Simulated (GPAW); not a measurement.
The system is Co3Ir.

```
Ir Co
1.0
     2.60879    0.00000    0.00000
    -1.30439    2.25928    0.00000
     0.00000    0.00000    8.12681
Ir Co
1 3
Cartesian
  0.0000 0.0000 4.0634
  1.3044 0.7531 1.9373
  1.3044 0.7531 6.1896
  0.0000 0.0000 0.0000
```

The cell comes from a database or a generator and needn't be the stable form of this composition.

Base run:

```yaml
Program: GPAW 26.7.0
Functional: PBEsol
Potentials_or_basis: PAW data sets generated in the run's folder for this functional
Cutoff: 600 eV
Basis: pw
k_mesh: 12 × 12 × 4
Occupations: fermi-dirac, width 0.05 eV
Spin: collinear spin, ferromagnetic start
Starting_moments: "[0.6, 2.0, 2.0, 2.0] μB"
```

Its results: pressure -7.7 GPa; net moment 5.17 μB per cell; site moments Ir +0.20; Co +1.70, +1.75 μB; largest force 0.089 eV/Å.

Task: The run is repeated on the same cell with these changes: k mesh from 12 × 12 × 4 to 8 × 8 × 3. What comes out?

Result: Pressure -7.1 GPa; net moment 5.39 μB per cell; site moments Ir +0.29; Co +1.76, +1.77 μB; largest force 0.074 eV/Å.

Wall times with 4 atoms in the input: PBEsol single point, 3.9 min; PBEsol band structure, 4.1 min. They ran on one thread of Arm Neoverse V1. This isn't a like-for-like benchmark. The hosts were shared, so the times are rough.
